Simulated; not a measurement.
**Ta: response to strain**

Ta is deformed so: equal xx and yy strain of +1 %. What stress and forces result, by LAPW, PAW and all-electron datasets made for the crystal?

Program: an electronic-structure code. Level of theory: DFT PBEsol, scalar-relativistic. These are calculated values, not measurements.

## 1. Starting point

Symmetry: Fm-3m, No. 225, cubic system. The conventional cell has a = 4.220 Å, b = 4.220 Å, c = 4.220 Å, α = 90.00°, β = 90.00°, γ = 90.00°. Ta (site symmetry m-3m) is surrounded by 12 Ta at 2.98 Å.

Structure file:

```
Ta
1.0
     0.00000    2.11000    2.11000
     2.11000    0.00000    2.11000
     2.11000    2.11000    0.00000
Ta
1
Direct
  0.00000 0.00000 0.00000
```

## 2. After the deformation

Space group Fm-3m before, I4/mmm after.

## 3. Full-potential LAPW

input.yaml

```yaml
crystal:
  lattice:
    - [0.0, 2.1311, 2.11]
    - [2.1311, 0.0, 2.11]
    - [2.1311, 2.1311, 0.0]
  atoms:
    - { symbol: Ta, position: [0.0, 0.0, 0.0] }
kpoints:
  mp_grid: { grid: [15, 15, 15] }
  band_path:
    path:
      - [0.0, 0.0, 0.0]
      - [0.0, 0.5, 0.5]
      - [0.25, 0.75, 0.5]
      - [0.0, 0.5, 0.0]
      - [0.0, 0.0, 0.0]
      - [0.5, 0.5, 0.0]
      - [0.3775125, 0.6224875, 0.0]
      - [-0.3775125, 0.3775125, 0.0]
      - [0.0, 0.0, 0.0]
    npoints: 5
scf:
  occupations: { method: fermi_dirac, width: 0.08 }
hamiltonian:
  xc: pbesol
  pseudopotentials: { kind: all_electron, lapw: { basis_error: 0.0005 } }
output:
  forces: true
  stress: true
  eigenvalues: true
```

Run with:

```console
$ dft run input.yaml --threads 1 --pin off --max-ram 3072MiB --backend cpu --events-out ev --progress --plain --runs-dir out
```

Output, cut to the lines that bear on the results:

```text
LAPW: plane waves up to 8.102 Å⁻¹, error target 5.0e-4 eV per atom; small_component_spin mean_spin; Ta in spheres of 1.499 Å, 37 of its electrons in bands, Dirac shells []
[...]
Pseudopotentials: kind: all_electron
Pseudopotential: Ta, LAPW, valence charge 37, Koelling and Harmon's equation, gaussian nucleus
Functional definition: PBEsol
[...]
Crystal: 1 atoms, lattice volume = 19.165 Å³
Basis set: ecut = 250.0744287107336 eV, 169 PW (Γ), exchange–correlation at level 2
Bands: 23, of which v1, the nominal top of the filled ones, is band 19 counted from 1 (18 counted from 0)
Symmetry: 16 space group operations
Space group: I4/mmm (ITA 139), of the structure as read, at distance tolerance 2.7e-5 Å
k-points: 288 of 3375
[...]
SCF iter   1: F=—  HF=-424443.280307 eV  |F-HF|=—  |Δ(HF+E_count)|=         —  Δρ=2.73e-2  dr2=8.63e-2  ethr=2.32e-4  ⟨swp⟩=3.0  Hψ=41883  notcnv=0
[...]
the basis was enlarged: its passes take 449.3 KiB over the memory plan, 1 of 1 planned eigensolver slots
[...]
SCF iter   8: F=-424443.093587 eV  HF=-424443.093587 eV  |F-HF|=3.37e-8  |Δ(HF+E_count)|=   3.91e-7  Δρ=2.05e-5  dr2=7.90e-8  ethr=4.92e-9  ⟨swp⟩=2.0  Hψ=19593  notcnv=0
[...]
NSCF: frozen V_eff on 41 k-points
SCF converged after 8 iterations
Free energy (F): -424443.093587 eV
[...]
E sigma→0 (E₀):  -424443.079134 eV
Entropy (-TS):   -0.028905 eV (-28.905 meV/atom)
Fermi energy:    23.345304 eV
[...]
--- Forces (eV/Å), atoms counted from 1 ---
  atom   1  Ta    -0.00000000     0.00000000    -0.00000000
[...]
--- Stress (GPa, compression-positive) ---
       -8.801444       0.000000      -0.000000
        0.000000      -8.801444       0.000000
       -0.000000       0.000000     -10.126912
  P = ⅓ Tr σ = -9.2433 GPa (-92.433 kbar)
--- Band table (eV; the first three rows and the last of 288) ---
  k-point 0: bands = ["-192.9728", "-192.9698", "-192.9509", "-192.9509", "-192.9509", "-44.2452", "-10.2672", "-10.2672", "-10.2672", "3.9521", "3.9529", "3.9529", "3.9578", "4.0108", "4.0108", "4.0132", "15.3134", "23.7483", "23.7483", "23.8737", "26.6074", "26.7822", "35.4607"]
[...]
```

It took 25 s on 1 thread of Intel Xeon Platinum 8488C (Sapphire Rapids), shared host; peak memory 0.55 GiB.

In short: pressure -9.24 GPa; no gap.

## 4. PAW with frozen cores

input.yaml

```yaml
crystal:
  lattice:
    - [0.0, 2.1311, 2.11]
    - [2.1311, 0.0, 2.11]
    - [2.1311, 2.1311, 0.0]
  atoms:
    - { symbol: Ta, position: [0.0, 0.0, 0.0] }
kpoints:
  mp_grid: { grid: [15, 15, 15] }
scf:
  occupations: { method: fermi_dirac, width: 0.08 }
hamiltonian:
  xc: pbesol
  pseudopotentials: { kind: paw }
output:
  forces: true
  stress: true
  eigenvalues: true
  efg: { contact_densities: true }
```

Run with:

```console
$ dft run input.yaml --threads 1 --pin off --max-ram 3072MiB --backend cpu --events-out ev --progress --plain --runs-dir out
```

Output, cut to the lines that bear on the results:

```text
Ta: output.efg is read without spin–orbit coupling, which moves field gradients at and beside such atoms by some per cent and up to a factor of two; PAW files take it under magnetization.noncollinear and magnetization.spin_orbit
[...]
Pseudopotentials: kind: paw
Pseudopotential: Ta, paw, valence charge 13, recommended cutoff 420 eV (normal)
Functional definition: PBEsol
[...]
Crystal: 1 atoms, lattice volume = 19.165 Å³
Basis set: ecut = 420 eV, 339 PW (Γ), exchange–correlation on 48×48×48 points (8 copies of the dense FFT grid, shifted against one another)
Bands: 11, of which v1, the nominal top of the filled ones, is band 7 counted from 1 (6 counted from 0)
Symmetry: 16 space group operations
Space group: I4/mmm (ITA 139), of the structure as read, at distance tolerance 2.7e-5 Å
k-points: 288 of 3375
[...]
SCF converged after 6 iterations
Free energy (F): -9806.215729 eV
[...]
E sigma→0 (E₀):  -9806.201293 eV
Entropy (-TS):   -0.028871 eV (-28.871 meV/atom)
Fermi energy:    17.550020 eV
[...]
--- Forces (eV/Å), atoms counted from 1 ---
  atom   1  Ta     0.00000000    -0.00000000     0.00000000
[...]
--- Stress (GPa, compression-positive) ---
       -8.838854      -0.000000      -0.000000
       -0.000000      -8.838854       0.000000
       -0.000000       0.000000     -10.155384
  P = ⅓ Tr σ = -9.2777 GPa (-92.777 kbar)
--- PAW observables at the nuclei: V_zz in 10²¹ V/m², potentials from the cell's mean, atoms counted from 1 ---
  atom   1  Ta V_zz =    +1.435477   η = 0.0000   by run symmetry: allowed
            electrostatic potential = -14499.707526 V   contact ρ = 8144258.064230 e/Å³
--- Band table (eV; the first three rows and the last of 288) ---
  k-point 0: bands = ["-50.0374", "-16.0567", "-16.0564", "-16.0564", "9.5207", "17.9561", "17.9561", "18.0816", "20.8156", "20.9902", "29.6918"]
[...]
```

It took 3.5 s on 1 thread of Intel Xeon Platinum 8488C (Sapphire Rapids), shared host; peak memory 0.44 GiB.

This run gives: pressure -9.28 GPa; no gap; Vzz Ta 1.44 (η = 0.00) (10²¹ V/m²).

## 5. All-electron PAW on datasets made for the crystal

Changes to input.yaml since step 4:

```diff
@@ -13,3 +13,3 @@
   xc: pbesol
-  pseudopotentials: { kind: paw }
+  pseudopotentials: { kind: all_electron, datasets: crystal }
 output:
```

Run with:

```console
$ dft run input.yaml --threads 1 --pin off --max-ram 3072MiB --backend cpu --events-out ev --progress --plain --runs-dir out
```

Output, cut to the lines that bear on the results:

```text
[...]
Ta: output.efg is read without spin–orbit coupling, which moves field gradients at and beside such atoms by some per cent and up to a factor of two; PAW files take it under magnetization.noncollinear and magnetization.spin_orbit
[...]
Pseudopotentials: kind: all_electron
Pseudopotential: Ta, paw, valence charge 27, recommended cutoff 240 eV (normal), Koelling and Harmon's equation, gaussian nucleus
Functional definition: PBEsol
[...]
Crystal: 1 atoms, lattice volume = 19.165 Å³
Basis set: ecut = 240 eV, 169 PW (Γ), exchange–correlation on 32×32×32 points (8 copies of the dense FFT grid, shifted against one another)
Bands: 11, of which v1, the nominal top of the filled ones, is band 7 counted from 1 (6 counted from 0)
Symmetry: 16 space group operations
Space group: I4/mmm (ITA 139), of the structure as read, at distance tolerance 2.7e-5 Å
k-points: 288 of 3375
[...]
Fermi energy:    23.345279 eV
[...]
  The terms above E_closure are by the made datasets' own strengths, without shells solved beside the bands.
--- Forces (eV/Å), atoms counted from 1 ---
  atom   1  Ta     0.00000000     0.00000000    -0.00000000
[...]
--- Stress (GPa, compression-positive) ---
       -8.802127      -0.000000      -0.000000
       -0.000000      -8.802127       0.000000
       -0.000000       0.000000     -10.127629
  P = ⅓ Tr σ = -9.2440 GPa (-92.440 kbar)
  It holds what live shells' own plane waves past their cutoff add
--- PAW observables at the nuclei: V_zz in 10²¹ V/m², potentials from the cell's mean, atoms counted from 1 ---
  atom   1  Ta V_zz =    +1.380840   η = 0.0000   by run symmetry: allowed
            electrostatic potential = -14496.949352 V   contact ρ = 8140279.230492 e/Å³
--- Band table (eV; the first three rows and the last of 288) ---
  k-point 0: bands = ["-44.2452", "-10.2672", "-10.2672", "-10.2672", "15.3134", "23.7482", "23.7482", "23.8737", "26.6074"]
[...]
```

Run time: 20 s. Hardware: 1 thread of Intel Xeon Platinum 8488C (Sapphire Rapids), shared host; peak memory 0.73 GiB.

In short: pressure -9.24 GPa; no gap; Vzz Ta 1.38 (η = 0.00) (10²¹ V/m²).

## 6. Side by side

Stress (GPa, compression positive):

```tsv
method	xx	yy	zz	yz	xz	xy
LAPW	-8.80	-8.80	-10.13	0.00	0.00	0.00
PAW	-8.84	-8.84	-10.16	0.00	0.00	0.00
crystal datasets	-8.80	-8.80	-10.13	0.00	0.00	0.00
```

| method | pressure (GPa) | Vzz Ta (10²¹ V/m²) | SCF cycles, all passes |
| --- | --- | --- | --- |
| LAPW | -9.24 | – | 8 |
| PAW | -9.28 | 1.44 | 6 |
| crystal datasets | -9.24 | 1.38 | 7 |

## 7. Summary of results

```
                                 quantity                                              value
                                 pressure  LAPW -9.24, PAW -9.28, crystal datasets -9.24 GPa
largest shear or deviatoric stress (LAPW)                                           0.88 GPa
```

**Reading.** The largest part of the stress beyond the pressure is 0.88 GPa in size, in the zz component. No run of the undeformed cell stands beside it, so the pressure holds what the given cell had before the change. PAW: stress within 0.04 GPa of LAPW. Crystal datasets: stress within 0.01 GPa of LAPW. Spin-orbit coupling is left out, though the cell holds Ta; in elements this heavy it can shift bands and gaps by tenths of an eV.
